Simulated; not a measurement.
# MgB2 (P6/mmm): single point from an input typed as a dict

The task is a single point from an input typed as a dict, for MgB2 (P6/mmm).

Computed with an electronic-structure code, driven from Python. Level of theory: DFT PBE, plane waves, PAW.

### Step 1. The system

The structure is hexagonal, space group P6/mmm (No. 191). Conventional cell: a = 3.085 Å, b = 3.085 Å, c = 3.523 Å, α = 90.00°, β = 90.00°, γ = 120.00°. Mg (site symmetry 6/mmm) is surrounded by 12 B at 2.51 Å. B (site symmetry -6m2) is surrounded by 3 B at 1.78 Å and 6 Mg at 2.51 Å.

The script holds or builds the structure itself.

### Step 2. The script

File deck_mgb2.py:

```python
# -*- coding: utf-8 -*-
"""MgB2 from an input typed as a mapping."""

import json

import dft
import pandas as pd


def main():
    config = {
        "crystal": {
            "lattice": [[3.085, 0.0, 0.0], [-1.5425, 2.671688, 0.0], [0.0, 0.0, 3.523]],
            "atoms": [
                {"symbol": "Mg", "position": [0.0, 0.0, 0.0]},
                {"symbol": "B", "position": [0.333333, 0.666667, 0.5]},
                {"symbol": "B", "position": [0.666667, 0.333333, 0.5]},
            ],
        },
        "kpoints": {"mp_grid": {"grid": [9, 9, 7]}},
        "hamiltonian": {"xc": "pbe"},
        "scf": {"occupations": {"method": "cold", "width": 0.1}},
        "output": {"forces": True},
    }

    done = dft.Session.from_dict(config).plan().execute()
    report = done.report

    for key in ("converged", "n_iterations", "n_electrons", "n_kpoints", "n_pw", "n_symmetry_ops", "free_energy_ev", "fermi_energy_ev"):
        print(f"{key:18s} {report[key]}")

    # forces in eV per angstrom
    table = pd.DataFrame(report["forces_ev_ang"], columns=["fx", "fy", "fz"])
    table.insert(0, "atom", [site["symbol"] for site in report["lattice"]["sites"]])
    print(table.round(4).to_string())

    print("doubts on the final state:", report["published_state_doubts"] or "none")
    print("warnings:", sorted({n["data"]["kind"] for n in done.notices if n["data"].get("severity") in ("warning", "doubt")}) or "none")

    keep = ["free_energy_ev", "energy_sigma0_ev", "fermi_energy_ev", "n_iterations", "converged", "magnetization_mub", "n_kpoints"]
    with open("mgb2.json", "w") as handle:
        json.dump({key: report[key] for key in keep}, handle, indent=1)


if __name__ == "__main__":
    main()
```

### Step 3. The calls as engine input

The engine receives this input:

```yaml
crystal:
  lattice:
    - [3.085, 0.0, 0.0]
    - [-1.5425, 2.671688, 0.0]
    - [0.0, 0.0, 3.523]
  atoms:
    - { symbol: Mg, position: [0.0, 0.0, 0.0] }
    - { symbol: B, position: [0.333333, 0.666667, 0.5] }
    - { symbol: B, position: [0.666667, 0.333333, 0.5] }
kpoints:
  mp_grid:
    grid: [9, 9, 7]
hamiltonian:
  xc: pbe
scf:
  occupations:
    method: cold
    width: 0.1
output:
  forces: true
```

### Step 4. Running it

Started as:

```sh
python deck_mgb2.py
```

Standard output:

```text
DeckWarning: the atoms were moved onto the symmetric positions of the space group found under crystal.symmetry.tolerance 1.0e-5 (fractional; no operation is sought that the atoms, as they stand in a round, miss by more than twice it, and no atom is moved by as much as it), and the run uses the moved positions. Before [...]
DeckWarning: basis.ecutwfc = 420 eV, auto-derived from the records' recommended cutoffs: set by Mg (normal level)
converged          True
n_iterations       5
n_electrons        16.0
n_kpoints          48
n_pw               563
n_symmetry_ops     24
free_energy_ev     -2236.0237516100633
fermi_energy_ev    9.252909321830556
  atom   fx   fy   fz
0   Mg  0.0  0.0  0.0
1    B  0.0 -0.0 -0.0
2    B  0.0  0.0  0.0
doubts on the final state: none
warnings: none
```

(Warnings from the package without file and line, shortened, repeats left out.)

It took 1.1 s on 1 thread of Arm Neoverse V2, shared host; peak memory 0.37 GiB.

File mgb2.json afterwards:

```json
{
 "free_energy_ev": -2236.0237516100633,
 "energy_sigma0_ev": -2236.023566424524,
 "fermi_energy_ev": 9.252909321830556,
 "n_iterations": 5,
 "converged": true,
 "magnetization_mub": 0.0,
 "n_kpoints": 48
}
```

Lines on the test bed's own set-up are left out of the output.

A comment line of the script is reworded here; the code is as run.

### Step 5. The run's own record

From the engine's report, whether the script printed it or not:

| item | value |
| --- | --- |
| SCF cycles in all | 5 |
| k-points solved | 48 |
| plane waves | 563 |
| bands | 12 |
| valence electrons | 16 |
| free energy (eV) | -2236.02375 |
| Fermi level (eV) | 9.253 |
| lowest empty less highest filled level on the mesh, by band count (eV) | -3.649 |

### Step 6. Outcome

| quantity | value |
| --- | --- |
| free energy | -2236.0238 eV (-745.3413 eV/atom) |
| gap on the mesh | none |
| largest force | 0.000 eV/Å |

What this shows: The mesh shows no gap. All forces vanish by symmetry. What to keep in mind:
- For a metal this k-point mesh is coarse: on a finer one energies can move by several to tens of meV an atom and pressures by half a GPa or more, differences at one mesh by less.
- An absolute Fermi energy rests on an arbitrary zero of the periodic potential and has no direct meaning.
